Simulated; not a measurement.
# BaRe2: a trial structure relaxed, part 3 of 4

Aim: relax a trial structure of BaRe2 and see where it ends.

DFT PBE, scalar-relativistic, plane waves, PAW. Earlier steps stand in the parts before.

## 4. Spin check on a coarse mesh

File input.yaml:

```yaml
crystal:
  lattice:
    - [4.1727378768, 0.0, 0.0]
    - [-2.0863689384, 3.6136970046, 0.0]
    - [0.0, 0.0, 10.8194831063]
  atoms:
    - { symbol: Ba, position: [0.0, 0.0, 0.25] }
    - { symbol: Ba, position: [0.0, 0.0, 0.75] }
    - { symbol: Re, position: [0.3333333333, 0.6666666667, 0.4873848023], spin: 1.0 }
    - { symbol: Re, position: [0.6666666667, 0.3333333333, 0.9873848023], spin: 1.0 }
    - { symbol: Re, position: [0.6666666667, 0.3333333333, 0.5126151977], spin: 1.0 }
    - { symbol: Re, position: [0.3333333333, 0.6666666667, 0.0126151977], spin: 1.0 }
basis:
  ecutwfc: 420
kpoints:
  mp_grid: { grid: [6, 6, 2] }
hamiltonian:
  xc: pbe
scf:
  occupations: { method: gaussian, width: 0.1 }
  lower_state_search: "off"
output:
  forces: true
  stress: true
  eigenvalues: true
  populations: true
magnetization:
  spin_polarized: true
```

Run with:

```
dft run input.yaml --threads 1 --pin off --max-ram 2048MiB --backend cpu --events-out ev --progress --plain --runs-dir out
```

Standard output, shortened:

```text
[...]
SCF converged after 15 iterations
Magnetization: -0.0000 μB (40.0000 up, 40.0000 down)
Absolute magnetization: 0.0000 μB (∫|ρ↑−ρ↓|, with the PAW one-centre terms)
Spin contamination: 0.0000 ħ² per cell (⟨S²⟩ above its minimum at these occupations)
[...]
        0.000000       0.000000       0.051830
  P = ⅓ Tr σ = -0.0889 GPa (-0.889 kbar)
--- Band table (eV; the first three rows and the last of 28) ---
[...]
--- Löwdin populations: 6 sites ---
  site symbol       q [e]    m [muB]
     0     Ba      8.6434     0.0000
     1     Ba      8.6434     0.0000
     2     Re     15.3629    -0.0000
     3     Re     15.3629    -0.0000
     4     Re     15.3629    -0.0000
     5     Re     15.3629    -0.0000
  spilling = 0.015772 (of n_electrons = 80.000000)
```

Wall time 20 s (1 thread of AMD EPYC 7R13 (Zen 3), shared host); peak memory 0.63 GiB.

Per atom:

```
atom  Löwdin electrons
 Ba1              8.64
 Ba2              8.64
 Re3             15.36
 Re4             15.36
 Re5             15.36
 Re6             15.36
```

The Löwdin counts miss 1.26 of the 80 electrons, which the atomic orbitals do not span, so they are no charges.

The same cell is solved with trial moments on Re. The largest site moment that stays is 0.00 μB and the cell's total 0.00 μB. The workflow keeps spin only above 0.25 μB on a site, so the next run goes without spin.

## 5. Final relaxation

The end of the coarse run is made exact in the group found at a tolerance of 0.06 Å and reduced to its primitive cell.

File input.yaml:

```yaml
crystal:
  lattice:
    - [4.1727378768, 0.0, 0.0]
    - [-2.0863689384, 3.6136970046, 0.0]
    - [0.0, 0.0, 10.8194831063]
  atoms:
    - { symbol: Ba, position: [0.0, 0.0, 0.25] }
    - { symbol: Ba, position: [0.0, 0.0, 0.75] }
    - { symbol: Re, position: [0.3333333333, 0.6666666667, 0.4873848023] }
    - { symbol: Re, position: [0.6666666667, 0.3333333333, 0.9873848023] }
    - { symbol: Re, position: [0.6666666667, 0.3333333333, 0.5126151977] }
    - { symbol: Re, position: [0.3333333333, 0.6666666667, 0.0126151977] }
basis:
  ecutwfc: 420
kpoints:
  mp_grid: { grid: [12, 12, 4] }
hamiltonian:
  xc: pbe
scf:
  occupations: { method: gaussian, width: 0.1 }
output:
  forces: true
  stress: true
  eigenvalues: true
relax:
  adjacent_minimum: "off"
  f_tol: 0.01
  max_steps: 80
  cell: { stress_tol: 0.05 }
```

Run with:

```
dft run input.yaml --threads 1 --pin off --max-ram 2048MiB --backend cpu --events-out ev --progress --plain --runs-dir out
```

Standard output:

```text
Warning: RAYON_NUM_THREADS=1 ignored (pool sized by the plan → 1); use --threads N
[... 9 set-up lines as earlier in the session ...]
Crystal: 6 atoms, lattice volume = 163.147 Å³
Basis set: ecut = 420 eV, 3139 PW (Γ), exchange–correlation on 60×60×150 points (8 copies of the dense FFT grid, shifted against one another)
Bands: 48, of which v1, the nominal top of the filled ones, is band 40 counted from 1 (39 counted from 0)
[... 1 set-up line as earlier in the session ...]
Space group: P63/mmc (ITA 194), of the structure as read, at distance tolerance 5.5e-5 Å
k-points: 57 of 576
[... 8 set-up lines as earlier in the session ...]
SCF iter   1: F=—  HF=-55367.136721 eV  |F-HF|=—  |Δ(HF+E_count)|=         —  Δρ=6.39e-3  dr2=7.70e-2  ethr=1.77e-3  ⟨swp⟩=6.1  Hψ=10381  notcnv=0
preconditioner: auto → Kerker (q_TF=auto, 2.423 Å⁻¹)  [metal: Δε(μ)=0.046 eV  Ē_g=6.600 eV  σ=0.100 eV  W_gap=0.26  n_scr=38 (ndim 8)  ℏωp=19.3 eV  f_vac=0.000  D(μ)=2.93/eV (n_scr^D=12)]
SCF iter   2: F=—  HF=-55367.129395 eV  |F-HF|=—  |Δ(HF+E_count)|=   7.33e-3  Δρ=3.49e-3  dr2=3.08e-2  ethr=9.63e-5  ⟨swp⟩=2.0  Hψ=3576  notcnv=0
SCF iter   3: F=—  HF=-55367.124112 eV  |F-HF|=—  |Δ(HF+E_count)|=   5.28e-3  Δρ=6.35e-4  dr2=2.50e-3  ethr=3.85e-5  ⟨swp⟩=2.0  Hψ=3886  notcnv=0
SCF iter   4: F=—  HF=-55367.123736 eV  |F-HF|=—  |Δ(HF+E_count)|=   3.76e-4  Δρ=2.30e-4  dr2=8.98e-5  ethr=3.13e-6  ⟨swp⟩=2.1  Hψ=4441  notcnv=0
SCF iter   5: F=—  HF=-55367.123756 eV  |F-HF|=—  |Δ(HF+E_count)|=   1.95e-5  Δρ=6.08e-5  dr2=8.45e-6  ethr=1.12e-7  ⟨swp⟩=2.1  Hψ=4882  notcnv=0  defer=1
SCF iter   6: F=—  HF=-55367.123759 eV  |F-HF|=—  |Δ(HF+E_count)|=   3.50e-6  Δρ=1.46e-5  dr2=5.79e-7  ethr=1.06e-8  ⟨swp⟩=2.0  Hψ=4612  notcnv=0  defer=1
SCF iter   7: F=-55367.123760 eV  HF=-55367.123760 eV  |F-HF|=1.43e-8  |Δ(HF+E_count)|=   1.97e-7  Δρ=4.50e-6  dr2=6.41e-8  ethr=1.25e-10  ⟨swp⟩=10.9  Hψ=13146  notcnv=0
SCF 1 converged in 7 iterations: F = -55367.123760 eV  dr2 = 6.41e-8
relax step   1: F+E_penalty+E_count = -55367.12375952 eV  Δ(F+E_penalty+E_count) = +0.000e0 eV  max|allowed force component| = 1.275e-1 eV/Å  Δτ_max = 0.0000 Å  P = -0.101 GPa  Ω = 163.147 Å³  (7 SCF iters, dr2 threshold 1.00e-7 eV, accepted)
Crystal: 6 atoms, lattice volume = 163.626 Å³
Basis set: ecut = 420 eV, 3127 PW (Γ), exchange–correlation on 60×60×150 points (8 copies of the dense FFT grid, shifted against one another)
[... 2 set-up lines as earlier in the session ...]
iter 1 solved again at ethr=3.72e-6 eV; its pass at ethr=3.10e-3 eV (dr2=2.98e-3 eV) is discarded
SCF iter   1: F=—  HF=-55367.121559 eV  |F-HF|=—  |Δ(HF+E_count)|=         —  Δρ=1.62e-3  dr2=3.03e-3  ethr=3.72e-6  ⟨swp⟩=2.0  Hψ=12968  notcnv=0
preconditioner: auto → Kerker (q_TF=auto, 2.422 Å⁻¹)  [metal: Δε(μ)=0.060 eV  Ē_g=6.641 eV  σ=0.100 eV  W_gap=0.33  n_scr=38 (ndim 8)  ℏωp=19.3 eV  f_vac=0.000  D(μ)=3.04/eV (n_scr^D=24)]
SCF iter   2: F=—  HF=-55367.121039 eV  |F-HF|=—  |Δ(HF+E_count)|=   5.20e-4  Δρ=9.24e-4  dr2=1.17e-3  ethr=3.72e-6  ⟨swp⟩=1.1  Hψ=2745  notcnv=0
SCF iter   3: F=—  HF=-55367.120840 eV  |F-HF|=—  |Δ(HF+E_count)|=   1.99e-4  Δρ=1.64e-4  dr2=8.48e-5  ethr=1.46e-6  ⟨swp⟩=2.2  Hψ=4682  notcnv=0
SCF iter   4: F=—  HF=-55367.120842 eV  |F-HF|=—  |Δ(HF+E_count)|=   2.00e-6  Δρ=4.60e-5  dr2=4.66e-6  ethr=1.06e-7  ⟨swp⟩=2.0  Hψ=4696  notcnv=0
iter 5 did not close the SCF: its close was put off for the readings that it lacked (scf_convergence_deferred on its scf_iter line)
SCF iter   5: F=-55367.120843 eV  HF=-55367.120842 eV  |F-HF|=1.85e-7  |Δ(HF+E_count)|=   7.53e-7  Δρ=1.51e-5  dr2=4.42e-7  ethr=5.83e-9  ⟨swp⟩=2.1  Hψ=4796  notcnv=0
SCF iter   6: F=-55367.120843 eV  HF=-55367.120843 eV  |F-HF|=1.26e-8  |Δ(HF+E_count)|=   2.36e-7  Δρ=3.58e-6  dr2=3.61e-8  ethr=5.53e-10  ⟨swp⟩=4.5  Hψ=11486  notcnv=0
SCF 2 converged in 6 iterations: F = -55367.120843 eV  dr2 = 3.61e-8
relax step   2: F+E_penalty+E_count = -55367.12084259 eV  Δ(F+E_penalty+E_count) = +2.917e-3 eV  max|allowed force component| = 2.530e-1 eV/Å  Δτ_max = 0.0175 Å  P = +0.241 GPa  Ω = 163.626 Å³  energy of the carried Pulay correction = -1.664e-4 eV  (6 SCF iters, dr2 threshold 6.00e-7 eV, rejected (line search))
Crystal: 6 atoms, lattice volume = 163.321 Å³
iter 1 solved again at ethr=2.21e-6 eV; its pass at ethr=3.10e-3 eV (dr2=1.77e-3 eV) is discarded
SCF iter   1: F=—  HF=-55367.126618 eV  |F-HF|=—  |Δ(HF+E_count)|=         —  Δρ=1.16e-3  dr2=1.61e-3  ethr=2.21e-6  ⟨swp⟩=2.5  Hψ=11477  notcnv=0
preconditioner: auto → Kerker (q_TF=auto, 2.422 Å⁻¹)  [metal: Δε(μ)=0.051 eV  Ē_g=6.631 eV  σ=0.100 eV  W_gap=0.28  n_scr=38 (ndim 8)  ℏωp=19.3 eV  f_vac=0.000  D(μ)=2.99/eV (n_scr^D=12)]
SCF iter   2: F=—  HF=-55367.126353 eV  |F-HF|=—  |Δ(HF+E_count)|=   2.65e-4  Δρ=6.48e-4  dr2=5.78e-4  ethr=2.01e-6  ⟨swp⟩=1.7  Hψ=2853  notcnv=0
SCF iter   3: F=—  HF=-55367.126236 eV  |F-HF|=—  |Δ(HF+E_count)|=   1.18e-4  Δρ=1.17e-4  dr2=4.55e-5  ethr=7.23e-7  ⟨swp⟩=2.2  Hψ=4862  notcnv=0
SCF iter   4: F=—  HF=-55367.126246 eV  |F-HF|=—  |Δ(HF+E_count)|=   1.01e-5  Δρ=4.40e-5  dr2=4.68e-6  ethr=5.69e-8  ⟨swp⟩=2.3  Hψ=4379  notcnv=0
SCF iter   5: F=—  HF=-55367.126245 eV  |F-HF|=—  |Δ(HF+E_count)|=   4.51e-7  Δρ=8.94e-6  dr2=1.49e-7  ethr=5.86e-9  ⟨swp⟩=2.1  Hψ=4724  notcnv=0
SCF iter   6: F=—  HF=-55367.126245 eV  |F-HF|=—  |Δ(HF+E_count)|=   1.16e-7  Δρ=2.40e-6  dr2=1.52e-8  ethr=1.86e-10  ⟨swp⟩=2.0  Hψ=4389  notcnv=0
SCF iter   7: F=—  HF=-55367.126245 eV  |F-HF|=—  |Δ(HF+E_count)|=   8.80e-9  Δρ=7.36e-7  dr2=1.77e-9  ethr=1.90e-11  ⟨swp⟩=2.0  Hψ=4745  notcnv=0
SCF iter   8: F=—  HF=-55367.126245 eV  |F-HF|=—  |Δ(HF+E_count)|=  4.95e-10  Δρ=1.93e-7  dr2=1.07e-10  ethr=2.21e-12  ⟨swp⟩=2.1  Hψ=4292  notcnv=0
SCF iter   9: F=-55367.126245 eV  HF=-55367.126245 eV  |F-HF|=7.28e-12  |Δ(HF+E_count)|=  5.09e-11  Δρ=4.45e-8  dr2=5.11e-12  ethr=1.00e-12  ⟨swp⟩=4.9  Hψ=10193  notcnv=0
SCF 3 converged in 9 iterations: F = -55367.126245 eV  dr2 = 5.11e-12
relax step   3: F+E_penalty+E_count = -55367.12624547 eV  Δ(F+E_penalty+E_count) = -2.486e-3 eV  max|allowed force component| = 1.616e-2 eV/Å  Δτ_max = 0.0051 Å  P = +0.036 GPa  Ω = 163.321 Å³  energy of the carried Pulay correction = -6.039e-5 eV  (9 SCF iters, accepted)
Crystal: 6 atoms, lattice volume = 163.756 Å³
iter 1 solved again at ethr=1.71e-7 eV; its pass at ethr=3.10e-3 eV (dr2=1.37e-4 eV) is discarded
SCF iter   1: F=—  HF=-55367.126588 eV  |F-HF|=—  |Δ(HF+E_count)|=         —  Δρ=2.19e-4  dr2=1.38e-4  ethr=1.71e-7  ⟨swp⟩=3.6  Hψ=13600  notcnv=0
preconditioner: auto → Kerker (q_TF=auto, 2.421 Å⁻¹)  [metal: Δε(μ)=0.058 eV  Ē_g=6.636 eV  σ=0.100 eV  W_gap=0.32  n_scr=38 (ndim 8)  ℏωp=19.2 eV  f_vac=0.000  D(μ)=3.02/eV (n_scr^D=12)]
SCF iter   2: F=—  HF=-55367.126579 eV  |F-HF|=—  |Δ(HF+E_count)|=   8.76e-6  Δρ=1.22e-4  dr2=4.31e-5  ethr=1.71e-7  ⟨swp⟩=1.4  Hψ=2811  notcnv=0
SCF iter   3: F=—  HF=-55367.126574 eV  |F-HF|=—  |Δ(HF+E_count)|=   5.08e-6  Δρ=2.54e-5  dr2=1.16e-6  ethr=5.39e-8  ⟨swp⟩=2.0  Hψ=3786  notcnv=0
SCF iter   4: F=—  HF=-55367.126574 eV  |F-HF|=—  |Δ(HF+E_count)|=   1.04e-7  Δρ=8.09e-6  dr2=2.65e-7  ethr=1.45e-9  ⟨swp⟩=2.0  Hψ=4993  notcnv=0
iter 5 did not close the SCF: its close was put off for the readings that it lacked (scf_convergence_deferred on its scf_iter line)
SCF iter   5: F=-55367.126574 eV  HF=-55367.126574 eV  |F-HF|=5.98e-9  |Δ(HF+E_count)|=   3.49e-8  Δρ=2.72e-6  dr2=1.53e-8  ethr=3.32e-10  ⟨swp⟩=2.0  Hψ=3890  notcnv=0
SCF iter   6: F=-55367.126574 eV  HF=-55367.126574 eV  |F-HF|=3.71e-10  |Δ(HF+E_count)|=  5.53e-10  Δρ=6.12e-7  dr2=1.03e-9  ethr=1.92e-11  ⟨swp⟩=2.9  Hψ=9251  notcnv=0
SCF 4 converged in 6 iterations: F = -55367.126574 eV  dr2 = 1.03e-9
relax step   4: F+E_penalty+E_count = -55367.12657412 eV  Δ(F+E_penalty+E_count) = -3.286e-4 eV  max|allowed force component| = 3.178e-3 eV/Å  Δτ_max = 0.0012 Å  P = -0.028 GPa  Ω = 163.756 Å³  energy of the carried Pulay correction = -2.118e-4 eV  (6 SCF iters, dr2 threshold 1.65e-7 eV, accepted)
Initial wavefunctions: pseudopotential atomic-orbital guess (no wavefunctions were taken with the density)
iter 1 solved again at ethr=2.38e-7 eV; its pass at ethr=3.10e-3 eV (dr2=1.90e-4 eV) is discarded
SCF iter   1: F=—  HF=-55367.126768 eV  |F-HF|=—  |Δ(HF+E_count)|=         —  Δρ=1.83e-5  dr2=5.15e-8  ethr=2.38e-7  ⟨swp⟩=3.7  Hψ=18586  notcnv=0
eigensolver tolerance schedule: the retry pair's looser diagonalisation over-reported the residual by 3692.92 of it (diagonalisation noise at 0.40 of the residual, at the tolerance the schedule requests for it); recorded, not acted on — ethr = c·dr2/N_el stays at c = 1.0e-1
preconditioner: auto → Kerker (q_TF=auto, 2.421 Å⁻¹)  [metal: Δε(μ)=0.058 eV  Ē_g=6.637 eV  σ=0.100 eV  W_gap=0.32  n_scr=38 (ndim 8)  ℏωp=19.2 eV  f_vac=0.000  D(μ)=3.01/eV (n_scr^D=12)]
SCF iter   2: F=—  HF=-55367.126780 eV  |F-HF|=—  |Δ(HF+E_count)|=   1.16e-5  Δρ=9.43e-6  dr2=1.26e-8  ethr=6.44e-11  ⟨swp⟩=4.0  Hψ=6447  notcnv=0
SCF iter   3: F=—  HF=-55367.126780 eV  |F-HF|=—  |Δ(HF+E_count)|=   5.48e-7  Δρ=6.43e-7  dr2=2.72e-10  ethr=1.57e-11  ⟨swp⟩=2.0  Hψ=4950  notcnv=0
iter 4 did not close the SCF: its close was put off for the readings that it lacked (scf_convergence_deferred on its scf_iter line)
SCF iter   4: F=-55367.126780 eV  HF=-55367.126780 eV  |F-HF|=1.46e-11  |Δ(HF+E_count)|=  9.82e-10  Δρ=1.79e-7  dr2=4.15e-11  ethr=1.00e-12  ⟨swp⟩=2.0  Hψ=2938  notcnv=0
iter 5 did not close the SCF: its close was put off for the readings that it lacked (scf_convergence_deferred on its scf_iter line)
SCF iter   5: F=-55367.126780 eV  HF=-55367.126780 eV  |F-HF|=7.28e-12  |Δ(HF+E_count)|=  7.28e-12  Δρ=3.58e-8  dr2=4.13e-12  ethr=1.00e-12  ⟨swp⟩=1.1  Hψ=2752  notcnv=0
iter 6 did not close the SCF: its close was put off for the readings that it lacked (scf_convergence_deferred on its scf_iter line)
SCF iter   6: F=-55367.126780 eV  HF=-55367.126780 eV  |F-HF|=7.28e-12  |Δ(HF+E_count)|=    0.00e0  Δρ=1.69e-8  dr2=2.83e-13  ethr=1.00e-12  ⟨swp⟩=1.1  Hψ=2743  notcnv=0
iter 7 did not close the SCF: its close was put off for the readings that it lacked (scf_convergence_deferred on its scf_iter line)
SCF iter   7: F=-55367.126780 eV  HF=-55367.126780 eV  |F-HF|=2.18e-11  |Δ(HF+E_count)|=  7.28e-12  Δρ=3.04e-9  dr2=1.53e-14  ethr=1.00e-12  ⟨swp⟩=1.1  Hψ=2743  notcnv=0
SCF iter   8: F=-55367.126780 eV  HF=-55367.126780 eV  |F-HF|=3.64e-11  |Δ(HF+E_count)|=  2.91e-11  Δρ=9.31e-10  dr2=2.13e-15  ethr=1.00e-12  ⟨swp⟩=3.6  Hψ=7427  notcnv=0
SCF 5 converged in 8 iterations: F = -55367.126780 eV  dr2 = 2.13e-15
relax step   5: F+E_penalty+E_count = -55367.12678015 eV  Δ(F+E_penalty+E_count) = -2.060e-4 eV  max|allowed force component| = 3.199e-3 eV/Å  Δτ_max = 0.0000 Å  P = -0.028 GPa  Ω = 163.756 Å³  stress off target by 4.05e-2 GPa  SCF on the basis re-selected at this cell (its energy is not comparable with the rows above)  (8 SCF iters)
basis re-selected at this cell: Δ(F+E_penalty+E_count) = -2.060e-4 eV, ΔP = +0.000 GPa vs the last step (what re-selecting the basis moved, of the pressure what is left beyond the Pulay correction that the steps carried, after the strain that the cell walked since its last selection, with what the two solves' SCF thresholds leave and, on support functions, any second-order correction that the steps lacked; it is no measure of the basis error at this ecutwfc). This SCF's stress stands 4.05e-2 GPa from its target on what of the cell is left free (relax.cell.stress_tol is 5.00e-2 GPa) and its largest allowed force component is 3.20e-3 eV/Å (relax.f_tol is 1.00e-2 eV/Å): within both
SCF converged after 8 iterations
Free energy (F): -55367.126780 eV
Harris-Foulkes:  -55367.126780 eV  (|F-HF|=3.64e-11)
Internal energy: -55367.111708 eV  (E = F + TS)
E sigma→0 (E₀):  -55367.119244 eV
Entropy (-TS):   -0.015072 eV (-2.512 meV/atom)
Fermi energy:    12.440591 eV
--- Per-component energies (eV) ---
  E_band       = -955.570180
  E_kinetic    = 2491.363397
  E_local      = -7217.650817  (includes V_loc(G=0)·N_el)
  E_nonlocal   = 325.609080
  E_hartree    = 2786.448639
  E_xc         = -1943.224119
  E_vxc        = -1476.264225  (∫ρ·V_xc dr)
  E_paw        = -45092.298625  (= ΣΔE_a)
  E_vpaw       = -651.524572  (= ΣTr[D̂ρ^β])
  E_aug_tail   = -0.000322  (compensation charges beyond the density's cutoff)
  E_ewald      = -6717.358942
  E_smearing   = -0.015072  (= −TS)
  E_closure    = -0.000000  (closes the sum)
  Σ components = -55367.126780   (vs F -55367.126780, Δ=0.00e0)
--- Forces (eV/Å), atoms counted from 1 ---
  atom   1  Ba     0.00000000     0.00000000     0.00000000
  atom   2  Ba    -0.00000000    -0.00000000     0.00000000
  atom   3  Re     0.00000000     0.00000000     0.00319899
  atom   4  Re    -0.00000000    -0.00000000     0.00319899
  atom   5  Re    -0.00000000    -0.00000000    -0.00319899
  atom   6  Re     0.00000000     0.00000000    -0.00319899
  max |Σ_I F_I| component: 6.48e-17 eV/Å
--- Stress (GPa, compression-positive) ---
       -0.021129       0.000000       0.000000
        0.000000      -0.021129       0.000000
        0.000000       0.000000      -0.040480
  P = ⅓ Tr σ = -0.0276 GPa (-0.276 kbar)
--- Band table (eV; the first three rows and the last of 57) ---
  k-point 0: bands = ["-66.9665", "-66.9665", "-66.6888", "-66.6888", "-29.4818", "-29.4818", "-29.4818", "-29.4818", "-28.8272", "-28.8268", "-28.5121", "-28.5121", "-28.1846", "-28.1846", "-28.1845", "-28.1845", "-14.6893", "-14.6845", "-0.1624", "0.0199", "0.3385", "0.3385", "0.3389", "0.3389", "6.2881", "7.0929", "9.7130", "10.0545", "10.0545", "10.1338", "10.1338", "10.9279", "11.0382", "11.3713", "11.3713", "11.4272", "11.4272", "11.5832", "11.5832", "11.7334", "11.7334", "13.1004", "13.4390", "13.9151", "13.9151", "14.1784", "14.1784", "14.6291"]
  k-point 1: bands = ["-66.9665", "-66.9665", "-66.6888", "-66.6888", "-29.4818", "-29.4818", "-29.4818", "-29.4818", "-28.8271", "-28.8269", "-28.5122", "-28.5121", "-28.1845", "-28.1845", "-28.1845", "-28.1845", "-14.6886", "-14.6852", "-0.1370", "-0.0082", "0.3385", "0.3385", "0.3389", "0.3389", "6.3967", "6.9641", "9.7804", "10.0665", "10.0665", "10.1227", "10.1227", "10.3742", "11.3716", "11.3716", "11.4058", "11.4058", "11.6155", "11.6155", "11.7163", "11.7163", "11.8193", "13.1572", "13.3516", "13.9062", "13.9605", "13.9605", "14.1488", "14.1488"]
  k-point 2: bands = ["-66.9665", "-66.9665", "-66.6888", "-66.6888", "-29.4818", "-29.4818", "-29.4818", "-29.4818", "-28.8270", "-28.8270", "-28.5121", "-28.5121", "-28.1846", "-28.1846", "-28.1846", "-28.1846", "-14.6869", "-14.6869", "-0.0739", "-0.0739", "0.3387", "0.3387", "0.3387", "0.3387", "6.6704", "6.6704", "9.9905", "9.9905", "10.0950", "10.0950", "10.0950", "10.0950", "11.3800", "11.3800", "11.3800", "11.3800", "11.6717", "11.6717", "11.6717", "11.6717", "12.7822", "12.7822", "13.3220", "13.3220", "14.0623", "14.0623", "14.0623", "14.0623"]
  k-point 56: bands = ["-66.8289", "-66.8289", "-66.8289", "-66.8289", "-29.6453", "-29.6453", "-28.9088", "-28.9088", "-28.9088", "-28.9088", "-28.6030", "-28.6030", "-28.6028", "-28.6028", "-27.9979", "-27.9979", "-14.6098", "-14.6098", "-0.1838", "-0.1838", "-0.1687", "-0.1687", "0.1135", "0.1135", "8.0753", "8.0753", "9.5105", "9.5105", "9.6379", "9.6379", "9.6805", "9.6805", "10.5012", "10.5012", "11.0226", "11.0226", "11.5908", "11.5908", "11.9890", "11.9890", "13.8640", "13.8640", "13.9366", "13.9366", "14.4444", "14.4444", "15.3772", "15.3772"]
--- Relaxed structure (4 steps of the walk, 3 accepted, 1 SCFs on fresh bases) ---
  F+E_penalty+E_count = -55367.12678015 eV   max|allowed force component| = 3.199e-3 eV/Å   (the final SCF, on the basis selected at the relaxed cell)
  cell:  # Å, volume = 163.7564 Å³
    - [4.167830005870491, 0.0, 0.0]
    - [-2.0839150029352456, 3.609446663738891, 0.0]
    - [0.0, 0.0, 10.885485025374432]
  atoms:
    - { symbol: Ba, position: [1.3317984342163097e-34, 3.086684978563129e-34, 0.25] }
    - { symbol: Ba, position: [-2.0288962421409978e-35, -2.5981449100135694e-34, 0.7500000000000001] }
    - { symbol: Re, position: [0.3333333333333334, 0.6666666666666669, 0.48796356597646745] }
    - { symbol: Re, position: [0.6666666666666667, 0.3333333333333334, 0.9879635659764677] }
    - { symbol: Re, position: [0.6666666666666667, 0.3333333333333334, 0.5120364340235326] }
    - { symbol: Re, position: [0.3333333333333334, 0.6666666666666669, 0.012036434023532584] }
```

It took 1.8 min on 1 thread of AMD EPYC 7R13 (Zen 3), shared host; peak memory 0.75 GiB.

Step by step:

```
step  E - E(step 1) (eV/cell)  largest force component (eV/Å)  pressure (GPa)  volume (Å³)
   1                   0.0000                          0.1275           -0.10       163.15
   2                   0.0029                          0.2530            0.24       163.63
   3                  -0.0025                          0.0162            0.04       163.32
   4                  -0.0028                          0.0032           -0.03       163.76
   5                  -0.0030                          0.0032           -0.03       163.76
```

Step 1 is the start. Step 5 repeats the geometry before it on a plane-wave basis chosen anew for that cell, so its energy need not be comparable with the rows above. Step 2 was tried and not accepted.

|  | before | after | change |
| --- | --- | --- | --- |
| a (Å) | 4.173 | 4.168 | -0.1 % |
| b (Å) | 4.173 | 4.168 | -0.1 % |
| c (Å) | 10.819 | 10.885 | +0.6 % |
| volume (Å³/atom) | 27.19 | 27.29 | +0.4 % |
| shortest distance (Å) | 2.425 | 2.421 | -0.2 % |
| space group (0.01 Å) | P6_3/mmc | P6_3/mmc | same |

Forces and stress were held to the start's 24 operations: a distortion of lower symmetry was not tested.

[end of part 3 of 4]
